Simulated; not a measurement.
# F on a SiC(100) slab cut from the F-43m phase: a line through a two-coordinate scan

Aim: follow the energy of F on a SiC(100) slab cut from the F-43m phase (6 atoms of substrate and one adsorbate in a 1 × 1 cell) along one coordinate, height of F7 above the plane of Si6, with the other held at position of F7 along the diagonal of the surface cell, from above Si6 = 2.18 Å.

The COD entry's cell or inner coordinates are ideal or old and differ from later refinements, so a difference from it is no clean test against experiment.

Program: an electronic-structure code. Level of theory: DFT PBEsol, scalar-relativistic, plane waves, PAW. These are calculated values, not measurements.

2 further runs of the same task are left out: 1 that didn't finish, 1 set aside as unsound or not needed. Runs told in other sessions of the task aren't counted.

**1. The starting structure**

The structure is orthorhombic, space group Pmm2 (No. 25). The conventional cell has a = 3.081 Å, b = 3.081 Å, c = 22.440 Å, α = 90.00°, β = 90.00°, γ = 90.00°. C (site symmetry mm2) has 2 Si at 1.89 Å in its first shell of neighbours. Si (site symmetry mm2) is surrounded by 4 C at 1.89 Å. Around C (site symmetry mm2) lie 4 Si at 1.87 to 1.89 Å. Si (site symmetry mm2) has 4 C at 1.87 to 1.89 Å and 1 F at 1.90 Å in its first shell of neighbours. Around C (site symmetry mm2) lie 2 F at 1.74 Å and 4 Si at 1.89 Å. Si (site symmetry mm2) is surrounded by 2 C at 1.89 Å. Around F (site symmetry mm2) lie 2 C at 1.74 Å and 1 Si at 1.90 Å.

Coordinates:

```xyz
7
Lattice="3.0807 0.0000 0.0000 0.0000 3.0807 0.0000 0.0000 0.0000 22.4398" Properties=species:S:1:pos:R:3 pbc="T T T"
C     0.0000    1.5404    4.0000
Si    1.5404    1.5404    5.0892
C     1.5404    0.0000    6.1784
Si    0.0000    0.0000    7.2420
C     0.0000    1.5404    8.3374
Si    1.5404    1.5404    9.4398
F     3.0807    3.0807    9.1398
```

This is the geometry of the first run shown, built on a cell relaxed beforehand with the same method.

**2. What is varied**

Atoms count from 1 in the order of the input.

F is moved along a line over the surface and along the normal, above a rigid substrate.

The axes are (1) position of F7 along the diagonal of the surface cell, from above Si6: 8 values from 0.00 to 3.81 Å, periodic; (2) height of F7 above the plane of Si6: 8 values from −0.30 to 3.43 Å.

Nothing else is relaxed. Points are written as (first, second).

**3. Grid point (2.18 Å, −0.30 Å)**

The cell repeats along c, and a dipole correction in the vacuum removes the field between the copies.

The input, input.yaml:

```yaml
crystal:
  lattice:
    - [3.0807229203, 0.0, 0.0]
    - [0.0, 3.0807229203, 0.0]
    - [0.0, 0.0, 22.4397802203]
  atoms:
    - { symbol: C, position: [0.0, 0.5, 0.1782548653] }
    - { symbol: Si, position: [0.5, 0.5, 0.2267936666] }
    - { symbol: C, position: [0.5, 0.0, 0.2753324679] }
    - { symbol: Si, position: [0.0, 0.0, 0.3227303214] }
    - { symbol: C, position: [0.0, 0.5, 0.3715446449] }
    - { symbol: Si, position: [0.5, 0.5, 0.4206716879] }
    - { symbol: F, position: [1.0, 1.0, 0.407302573], spin: 1.0 }
basis:
  ecutwfc: 420
kpoints:
  mp_grid: { grid: [9, 9, 1] }
hamiltonian:
  xc: pbesol
  pseudopotentials: { kind: paw, paw: { folder: soft_1 } }
scf:
  occupations: { method: gaussian, width: 0.05 }
output:
  forces: true
  eigenvalues: true
  populations: true
magnetization:
  spin_polarized: true
efield:
  axis: 3
  dipole_correction: true
  ramp_width: 0.04
```

Started as:

```bash
$ dft run input.yaml --threads 1 --pin off --max-ram 3072MiB --backend cpu --events-out ev --progress --plain --runs-dir out
```

Log (excerpt; [...] marks lines left out):

```text
Warning: <dir> the record states the generating functional pbe (its physics header spells it `PBE`), which answers neither for hamiltonian.xc's functional nor for the pbesol family's — results may be inconsistent (PPs are generated against a specific XC)
[...]
Warning: RAYON_NUM_THREADS=1 ignored (pool sized by the plan → 1); use --threads N
[...]
Pseudopotentials: kind: paw
Pseudopotential: C, paw, valence charge 4, recommended cutoff 420 eV (normal), <dir>
Pseudopotential: Si, paw, valence charge 4, recommended cutoff 420 eV (normal), <dir>
Pseudopotential: F, paw, valence charge 7, recommended cutoff 420 eV (normal), <dir>
Functional definition: PBEsol
[...]
Crystal: 7 atoms, lattice volume = 212.973 Å³
Basis set: ecut = 420 eV, 4171 PW (Γ), exchange–correlation on 48×48×300 points (8 copies of the dense FFT grid, shifted against one another)
Bands: 23, of which v1, the nominal top of the filled ones, is band 16 counted from 1 (15 counted from 0)
Symmetry: 4 space group operations
k-points: 25 of 81
[...]
Starting moments: Σ|m| = 1 μB on 1 of 7 sites
[...]
SCF iter   1: F=—  HF=-3398.207337 eV  |F-HF|=—  |Δ(HF+E_count)|=         —  Δρ=4.87e-2 (↑4.39e-2 ↓4.87e-2)  dr2=5.26e1  dr2_m=7.88e-1  M=0.273 μB ∫|m|=0.338 μB  β_m=0.30  ethr=3.10e-3  p=-0.000 e·Å  D=-9.36e-9 V/Å  ΔV_dip=0.00 eV  dr2_dipole=1.49e1  V_vac-E_F(+/−)=7.97/7.97 eV  ⟨swp⟩=9.8 [...]
spin=Collinear: LDOS preconditioning applied to the charge; magnetization (m = ρ↑ − ρ↓) channel mixes plain (no charge-response kernel on spin).
[...]
SCF converged after 23 iterations
an eigenvalue changed by more than its tolerance at an iteration that met the thresholds in force, so the SCF went on 1 time: the last check found none over its tolerance
Magnetization: 0.1173 μB (15.5586 up, 15.4414 down)
Absolute magnetization: 1.2358 μB (∫|ρ↑−ρ↓|, with the PAW one-centre terms)
Spin contamination: 0.5189 ħ² per cell (⟨S²⟩ above its minimum at these occupations)
[...]
Free energy (F): -3393.153347 eV
[...]
E sigma→0 (E₀):  -3393.151050 eV
Entropy (-TS):   -0.004594 eV (-0.656 meV/atom)
Fermi energy:    -0.922343 eV
Dipole field:    D = 0.059344 V/Å  (p = 0.069846 e·Å, saw-weighted, corrected)
Work function:   Φ+ = 5.5756 eV   Φ− = 6.9072 eV
Levels:          The Fermi level and band energies are counted from a zero that moves with the ramp; work functions are not
[...]
--- Forces (eV/Å), atoms counted from 1 ---
  atom   1  C      0.00000000     0.00000000     2.04670465
  atom   2  Si     0.00000000     0.00000000    -2.51903354
  atom   3  C      0.00000000     0.00000000     0.38628936
  atom   4  Si     0.00000000     0.00000000    -3.57688739
  atom   5  C      0.00000000     0.00000000    -4.56061982
  atom   6  Si     0.00000000     0.00000000     1.50974393
  atom   7  F      0.00000000     0.00000000     6.71379142
[...]
--- Band table (eV; the first three rows and the last of 50) ---
[... band rows left out ...]
[...]
--- Löwdin populations: 7 sites ---
  site symbol       q [e]    m [muB]
     0      C      4.4032    -0.5359
     1     Si      3.0543     0.0238
     2      C      4.8688    -0.0108
     3     Si      2.9817     0.1102
     4      C      4.6831     0.2642
     5     Si      3.3606     0.0969
     6      F      7.2718     0.1600
  spilling = 0.012148 (of n_electrons = 31.000000)
```

It took 48 s on 1 thread of Arm Neoverse V2, shared host; peak memory 0.49 GiB.

This gives work function 5.58 eV (top face), 6.91 eV (bottom face); dipole along +c 0.070 e·Å per cell.

**4. The run at (2.18 Å, 0.23 Å)**

input.yaml: that of step 3 with these lines changed.

```diff
@@ -12,3 +12,3 @@
     - { symbol: Si, position: [0.5, 0.5, 0.4206716879] }
-    - { symbol: F, position: [1.0, 1.0, 0.407302573], spin: 1.0 }
+    - { symbol: F, position: [1.0, 1.0, 0.4309213426], spin: 1.0 }
 basis:
```

Started as:

```bash
$ dft run input.yaml --threads 1 --pin off --max-ram 3072MiB --backend cpu --events-out ev --progress --plain --runs-dir out
```

Log (excerpt; [...] marks lines left out):

```text
[...]
SCF converged after 28 iterations
an eigenvalue changed by more than its tolerance at an iteration that met the thresholds in force, so the SCF went on 1 time: the last check found none over its tolerance
Magnetization: 0.0109 μB (15.5054 up, 15.4946 down)
Absolute magnetization: 1.6630 μB (∫|ρ↑−ρ↓|, with the PAW one-centre terms)
Spin contamination: 0.8300 ħ² per cell (⟨S²⟩ above its minimum at these occupations)
[...]
Free energy (F): -3397.273863 eV
[...]
E sigma→0 (E₀):  -3397.272353 eV
Entropy (-TS):   -0.003020 eV (-0.431 meV/atom)
Fermi energy:    -0.565936 eV
Dipole field:    D = 0.087460 V/Å  (p = 0.102938 e·Å, saw-weighted, corrected)
Work function:   Φ+ = 4.6205 eV   Φ− = 6.5831 eV
Levels:          The Fermi level and band energies are counted from a zero that moves with the ramp; work functions are not
[...]
--- Forces (eV/Å), atoms counted from 1 ---
  atom   1  C      0.00000000     0.00000000     1.99019617
  atom   2  Si     0.00000000     0.00000000    -2.35987041
  atom   3  C      0.00000000     0.00000000    -0.19528923
  atom   4  Si     0.00000000     0.00000000    -0.54257017
  atom   5  C      0.00000000     0.00000000    -4.16714969
  atom   6  Si     0.00000000     0.00000000    -1.23984087
  atom   7  F      0.00000000     0.00000000     6.51453105
[...]
--- Band table (eV; the first three rows and the last of 50) ---
[... band rows left out ...]
[...]
--- Löwdin populations: 7 sites ---
  site symbol       q [e]    m [muB]
     0      C      4.3891    -0.7514
     1     Si      3.0501     0.0213
     2      C      4.8789    -0.0704
     3     Si      3.0472     0.0150
     4      C      4.8115     0.1045
     5     Si      3.0828     0.6074
     6      F      7.4039     0.0819
  spilling = 0.010854 (of n_electrons = 31.000000)
```

Run time: 72 s. Hardware: 1 thread of Arm Neoverse V2, shared host; peak memory 0.49 GiB.

Read from this run: work function 4.62 eV (top face), 6.58 eV (bottom face); dipole along +c 0.103 e·Å per cell.

**5. Grid point (2.18 Å, 0.77 Å)**

input.yaml: that of step 4 with these lines changed.

```diff
@@ -12,3 +12,3 @@
     - { symbol: Si, position: [0.5, 0.5, 0.4206716879] }
-    - { symbol: F, position: [1.0, 1.0, 0.4309213426], spin: 1.0 }
+    - { symbol: F, position: [1.0, 1.0, 0.4549857494], spin: 1.0 }
 basis:
```

Started as:

```bash
$ dft run input.yaml --threads 1 --pin off --max-ram 3072MiB --backend cpu --events-out ev --progress --plain --runs-dir out
```

Log (excerpt; [...] marks lines left out):

```text
[...]
at 7 of the mixer's solves, the last at iteration 24, it left a direction of its history that read negative out of its fit and stepped the other way along it
SCF converged after 35 iterations
an eigenvalue changed by more than its tolerance at an iteration that met the thresholds in force, so the SCF went on 1 time: the last check found none over its tolerance
Magnetization: 1.2387 μB (16.1193 up, 14.8807 down)
Absolute magnetization: 1.2676 μB (∫|ρ↑−ρ↓|, with the PAW one-centre terms)
Spin contamination: 0.0225 ħ² per cell (⟨S²⟩ above its minimum at these occupations)
[...]
Free energy (F): -3399.380385 eV
[...]
E sigma→0 (E₀):  -3399.379236 eV
Entropy (-TS):   -0.002298 eV (-0.328 meV/atom)
Fermi energy:    -0.831669 eV
Dipole field:    D = 0.055097 V/Å  (p = 0.064847 e·Å, saw-weighted, corrected)
Work function:   Φ+ = 5.4462 eV   Φ− = 6.6826 eV
Levels:          The Fermi level and band energies are counted from a zero that moves with the ramp; work functions are not
[...]
--- Forces (eV/Å), atoms counted from 1 ---
  atom   1  C      0.00000000     0.00000000     2.09943833
  atom   2  Si     0.00000000     0.00000000    -2.43552582
  atom   3  C      0.00000000     0.00000000     0.14335970
  atom   4  Si     0.00000000     0.00000000    -0.22438089
  atom   5  C      0.00000000     0.00000000    -1.12984056
  atom   6  Si     0.00000000     0.00000000    -0.11901259
  atom   7  F      0.00000000     0.00000000     1.66595355
[...]
--- Band table (eV; the first three rows and the last of 50) ---
[... band rows left out ...]
[...]
--- Löwdin populations: 7 sites ---
  site symbol       q [e]    m [muB]
     0      C      4.3963     0.7590
     1     Si      3.0569    -0.0246
     2      C      4.8887     0.0954
     3     Si      3.0224     0.0128
     4      C      4.8571     0.0706
     5     Si      3.0306     0.2742
     6      F      7.4201     0.0362
  spilling = 0.010580 (of n_electrons = 31.000000)
```

Run time: 82 s. Hardware: 1 thread of Arm Neoverse V2, shared host; peak memory 0.49 GiB.

Read from this run: work function 5.45 eV (top face), 6.68 eV (bottom face); dipole along +c 0.065 e·Å per cell.

(Continued in part 2 of 2.)
